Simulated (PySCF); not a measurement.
# 4-methyl-1-fluorobenzene: NMR shifts and electronic excitations in gas and solvents, part 2 of 2

PySCF 2.14.0. Atoms count from 0.

## Step 8: Ultraviolet spectrum: CAM-B3LYP/def2-SVPD in benzene

What the job is given:

```
{"job": {"kind": "uv", "xc": "CAM-B3LYP", "basis": "def2-SVPD", "solvent": "benzene", "nstates": 6, "ntriplets": 0}, "charge": 0, "multiplicity": 1}
C      2.427032     0.056986    -0.200973
C      0.936245     0.204031    -0.095985
C      0.115028    -0.908948     0.119746
C     -1.270787    -0.787514     0.193655
C     -1.843277     0.469632     0.051039
F     -3.168446     0.598197     0.128493
C     -1.061696     1.597387    -0.164389
C      0.321769     1.454647    -0.235101
H      2.791331    -0.790280     0.398050
H      2.736805    -0.122826    -1.244203
H      2.946332     0.963678     0.141778
H      0.568426    -1.897010     0.236934
H     -1.913507    -1.652830     0.365126
H     -1.544034     2.571012    -0.268807
H      0.939975     2.341492    -0.399611
```

Method: TDDFT CAM-B3LYP/def2-SVPD, vertical, IEF-PCM benzene (non-equilibrium linear response), core orbitals frozen in the response.

Standard output:

```text
coarse grid: 13032 points
cycle   1  E = -370.2542625907  dE =  1.415e+00  |g| = 4.650e-01  |ddm| = 9.955e+00
cycle   2  E = -370.2594193469  dE = -5.157e-03  |g| = 4.923e-01  |ddm| = 1.899e+00
cycle   3  E = -370.3010838874  dE = -4.166e-02  |g| = 5.977e-02  |ddm| = 8.105e-01
cycle   4  E = -370.3016978456  dE = -6.140e-04  |g| = 2.776e-02  |ddm| = 2.149e-01
cycle   5  E = -370.3018771330  dE = -1.793e-04  |g| = 5.326e-03  |ddm| = 8.693e-02
cycle   6  E = -370.3018832347  dE = -6.102e-06  |g| = 1.392e-03  |ddm| = 2.054e-02
final grid: 127664 points
cycle   7  E = -370.3705764766  dE = -3.425e-05  |g| = 3.446e-03  |ddm| = 1.818e-01
cycle   8  E = -370.3705762840  dE =  1.927e-07  |g| = 3.896e-03  |ddm| = 2.169e-02
cycle   9  E = -370.3705790474  dE = -2.763e-06  |g| = 3.842e-04  |ddm| = 6.440e-03
cycle  10  E = -370.3705790714  dE = -2.407e-08  |g| = 1.383e-04  |ddm| = 1.125e-03
cycle  11  E = -370.3705790757  dE = -4.293e-09  |g| = 2.760e-05  |ddm| = 5.129e-04
cycle  12  E = -370.3705790759  dE = -1.830e-10  |g| = 9.843e-06  |ddm| = 1.008e-04
converged SCF energy = -370.3705790759

Static polarisability (au): isotropic 92.802, principal 57.926 102.873 117.609

Singlet excitations
state   eV       nm        f      main configurations
  1   5.2601    235.7   0.03320   H->L 0.77, H-1->L+1 0.22
  2   6.0346    205.5   0.02786   H->L+1 0.64, H-1->L 0.35
  3   6.7948    182.5   0.85604   H-1->L 0.62, H->L+1 0.34
  4   6.8635    180.6   0.61810   H-1->L+1 0.76, H->L 0.21
  5   6.8677    180.5   0.01420   H->L+2 0.86
  6   7.3326    169.1   0.01047   H->L+3 0.72, H->L+5 0.14
```

Run time: 37 s. Hardware: 1 thread of Arm Neoverse V1, shared host; peak memory 1.1 GiB.

This run: HOMO -8.10 eV, LUMO 0.58 eV; lowest singlet 5.26 eV.

## Step 9: Ultraviolet spectrum: CAM-B3LYP/def2-SVPD in chloroform

Settings changed since step 8:

```diff
@@ -1,2 +1,2 @@
-{"job": {"kind": "uv", "xc": "CAM-B3LYP", "basis": "def2-SVPD", "solvent": "benzene", "nstates": 6, "ntriplets": 0}, "charge": 0, "multiplicity": 1}
+{"job": {"kind": "uv", "xc": "CAM-B3LYP", "basis": "def2-SVPD", "solvent": "chloroform", "nstates": 6, "ntriplets": 0}, "charge": 0, "multiplicity": 1}
 C      2.427032     0.056986    -0.200973
```

Method: TDDFT CAM-B3LYP/def2-SVPD, vertical, IEF-PCM chloroform (non-equilibrium linear response), core orbitals frozen in the response.

Standard output:

```text
coarse grid: 13032 points
cycle   1  E = -370.2559893154  dE =  1.413e+00  |g| = 4.632e-01  |ddm| = 9.974e+00
cycle   2  E = -370.2615511678  dE = -5.562e-03  |g| = 4.881e-01  |ddm| = 1.887e+00
cycle   3  E = -370.3024619199  dE = -4.091e-02  |g| = 5.832e-02  |ddm| = 8.031e-01
cycle   4  E = -370.3030422482  dE = -5.803e-04  |g| = 2.706e-02  |ddm| = 2.081e-01
cycle   5  E = -370.3032089703  dE = -1.667e-04  |g| = 5.294e-03  |ddm| = 8.320e-02
cycle   6  E = -370.3032149616  dE = -5.991e-06  |g| = 1.288e-03  |ddm| = 2.007e-02
final grid: 127664 points
cycle   7  E = -370.3718983341  dE = -3.426e-05  |g| = 3.580e-03  |ddm| = 1.817e-01
cycle   8  E = -370.3718981167  dE =  2.174e-07  |g| = 4.051e-03  |ddm| = 2.173e-02
cycle   9  E = -370.3719010849  dE = -2.968e-06  |g| = 3.781e-04  |ddm| = 6.483e-03
cycle  10  E = -370.3719011088  dE = -2.388e-08  |g| = 1.347e-04  |ddm| = 1.143e-03
cycle  11  E = -370.3719011130  dE = -4.147e-09  |g| = 2.859e-05  |ddm| = 5.173e-04
cycle  12  E = -370.3719011132  dE = -2.012e-10  |g| = 9.896e-06  |ddm| = 1.005e-04
converged SCF energy = -370.3719011132

Static polarisability (au): isotropic 101.213, principal 63.491 113.354 126.796

Singlet excitations
state   eV       nm        f      main configurations
  1   5.2699    235.3   0.03095   H->L 0.77, H-1->L+1 0.22
  2   6.0433    205.2   0.02731   H->L+1 0.64, H-1->L 0.35
  3   6.8165    181.9   0.82601   H-1->L 0.61, H->L+1 0.33
  4   6.8810    180.2   0.03164   H->L+2 0.83, H->L+3 0.08
  5   6.8855    180.1   0.60579   H-1->L+1 0.76, H->L 0.21
  6   7.3226    169.3   0.00970   H->L+3 0.76, H->L+5 0.09, H->L+2 0.08
```

It took 38 s on 1 thread of Arm Neoverse V1, shared host; peak memory 1.1 GiB.

In short: HOMO -8.10 eV, LUMO 0.59 eV; lowest singlet 5.27 eV.

## Step 10: Side by side: NMR shifts

Shifts (ppm) of some atoms, chosen among heavy atoms and hydrogens apart, means over like atoms, with basis size and wall time (the measured row can stand on another reference than the computed rows):

```csv
run,C4,C1,C2,C3,H11,H12,F5,functions,time
PBE0/pcSseg-1 in benzene,168.7,139.1,136.7,120.8,7.37,7.15,-119.0,171,21 s
PBE0/pcSseg-1 in chloroform,168.8,140.1,137.1,121.1,7.45,7.21,-120.1,171,19 s
WP04/pcSseg-1 in chloroform,170.1,141.7,136.6,121.3,7.13,6.94,-123.4,171,19 s
wB97X-D/pcSseg-1 in chloroform,170.2,141.4,138.4,122.3,7.47,7.24,-118.4,171,24 s
measured,–,–,–,–,–,–,-119.2,–,–
```

Measured: G. Saielli, R. Bini, A. Bagno, Computational 19F NMR. 2. Organic compounds, RSC Adv. 2014, ESI (exp. from Berger-Braun-Kalinowski 1994 and Everett 1995).

## Step 11: Comparing the runs: electronic excitations

Excitations and ground-state properties, with basis size and wall time:

```csv
run,lowest singlet (eV),brightest (eV),f,gap (eV),α (Å³),μ (D),functions,time
CAM-B3LYP/def2-SVPD,5.27,7.00,0.699,8.66,11.93,1.97,219,46 s
CAM-B3LYP/def2-SVPD in benzene,5.26,6.79,0.856,8.68,13.75,2.24,219,37 s
CAM-B3LYP/def2-SVPD in chloroform,5.27,6.82,0.826,8.69,15.00,2.40,219,38 s
```

The continuum's effect on the ground state:

```csv
solvent,ε,polarisation energy (Eh),μ (D)
benzene,2.27,-0.0023,2.24
chloroform,4.71,-0.0039,2.40
```

## Step 12: Results

What follows sums up all 2 parts.

```
                                                                        quantity                                 value
                                                                     point group                                    Cs
                                            rotational constants (main isotopes)                  5.53, 1.43, 1.15 GHz
¹³C shifts against TMS (PBE0/pcSseg-1, benzene, means over atoms taken as alike)  168.7, 139.1, 136.7, 120.8, 22.6 ppm
 ¹H shifts against TMS (PBE0/pcSseg-1, benzene, means over atoms taken as alike)                  7.37, 7.15, 2.40 ppm
                               ¹⁹F shifts against CFCl3 (PBE0/pcSseg-1, benzene)                            -119.0 ppm
                                        measured, and computed on the same scale               F5 δ -119.2, -119.0 ppm
                                            lowest singlet (CAM-B3LYP/def2-SVPD)           5.27 eV (235 nm), f = 0.020
                                        brightest single state of those computed           state 4, 7.00 eV, f = 0.699
                                   range of the shift of F5 (PBE0/pcSseg-1 runs)                  -120.1 to -119.0 ppm
                                                     range of the lowest singlet                       5.26 to 5.27 eV
```

What this shows: The optimisation took 5 steps and gained 0.223 eV; among the close pairs (by a distance rule), C2–C3 changed most, from 1.330 to 1.393 Å. At PBE0/pcSseg-1: Shielding is most anisotropic at C1 (span 233 ppm, paramagnetic term -215 ppm). The one measured ¹⁹F shift is missed by +0.2 ppm (computed less measured, unscaled). Vibration and temperature are missing from the calculation, and it holds one conformer, so part of the miss against the measured shifts is not the functional's. NICS(1)zz of -27 ppm above the planar ring from C1 marks a diatropic (aromatic) ring current. The lowest singlet, at 5.27 eV, is HOMO→LUMO 0.75, HOMO−1→LUMO+1 0.24 and is weak; of the 6 states computed, the strongest absorption comes from state 4 at 7.00 eV. At one level, PBE0/pcSseg-1: In ppm, F5 moves most: its shift spreads over 1.1 ppm, from -120.1 (PBE0/pcSseg-1 in chloroform) to -119.0 (PBE0/pcSseg-1 in benzene). The continuum holds electrostatics alone: no hydrogen bonds to the solvent, and the gas-phase geometry is kept.
